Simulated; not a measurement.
A run of the program is set up as follows.

The input input.yaml:

```yaml
crystal:
  lattice:
    - [3.936886, 0.0, 0.0]
    - [0.0, 3.936886, 0.0]
    - [0.0, 0.0, 3.936886]
  atoms:
    - { symbol: Sn, position: [0.0, 0.0, 0.0] }
    - { symbol: Cr, position: [0.5, 0.5, 0.0], spin: 3.0, spin_axis: [1.732, 1.732, 1.732] }
    - { symbol: Cr, position: [0.0, 0.5, 0.5], spin: 3.0, spin_axis: [1.732, 1.732, 1.732] }
    - { symbol: Cr, position: [0.5, 0.0, 0.5], spin: 3.0, spin_axis: [1.732, 1.732, 1.732] }
    - { symbol: "N", position: [0.5, 0.5, 0.5] }
hamiltonian:
  xc: pbesol
  pseudopotentials: { kind: paw_fr }
magnetization:
  noncollinear: true
  spin_orbit: true
kpoints:
  mp_grid: { grid: [7, 7, 7] }
  band_path:
    path:
      - [[0.0, 0.0, 0.0], [0.0, 0.5, 0.0], [0.5, 0.5, 0.0], [0.0, 0.0, 0.0], [0.5, 0.5, 0.5], [0.0, 0.5, 0.0]]
      - [[0.5, 0.5, 0.0], [0.5, 0.5, 0.5]]
    npoints: 14
scf:
  occupations: { method: fermi_dirac, width: 0.05 }
  n_extra_bands: 12
output:
  forces: true
  stress: true
  eigenvalues: true
  fatbands: false
```

Potentials or basis: built-in PAW.

Run with:

```sh
$ dft run input.yaml --threads 2 --pin off --max-ram 5632MiB --backend cpu --events-out ev --progress --plain --runs-dir out
```

Task: Estimate the pressure.

Result: -5.7 GPa.

Task: Estimate the net moment.

Result: 0.00 μB per cell.

Task: Predict the absolute moment.

Result: 4.44 μB per cell.

Levels at the corners of the path, in eV from the Fermi level:
```
point  band 59  band 60  band 61  band 62  band 63  band 64
    Γ     0.39     0.39     0.43     0.50     0.61     0.61
    X    -0.31     0.14     0.25     0.35     0.39     0.51
    M    -0.60    -0.55    -0.03     0.00     0.18     0.28
    Γ     0.39     0.39     0.43     0.50     0.61     0.61
    R    -0.98    -0.77    -0.76    -0.73    -0.21     0.29
    X    -0.31     0.14     0.25     0.35     0.39     0.51
    M    -0.60    -0.55    -0.03     0.00     0.18     0.28
    R    -0.98    -0.77    -0.76    -0.73    -0.21     0.29
```

Caveat: the PAW data sets come from PBE, with cores solved anew for the run's functional, which leaves a small shift of forces and pressure; the starting moments weren't kept; the thresholds are loose for stress.

Run time: a run of the PBEsol band structure with spin-orbit coupling behind this (5 atoms in its input) took 9.8 min on 2 threads of Arm Neoverse V1, with a peak memory of 1.5 GiB. The host was shared, and the program was a development build.
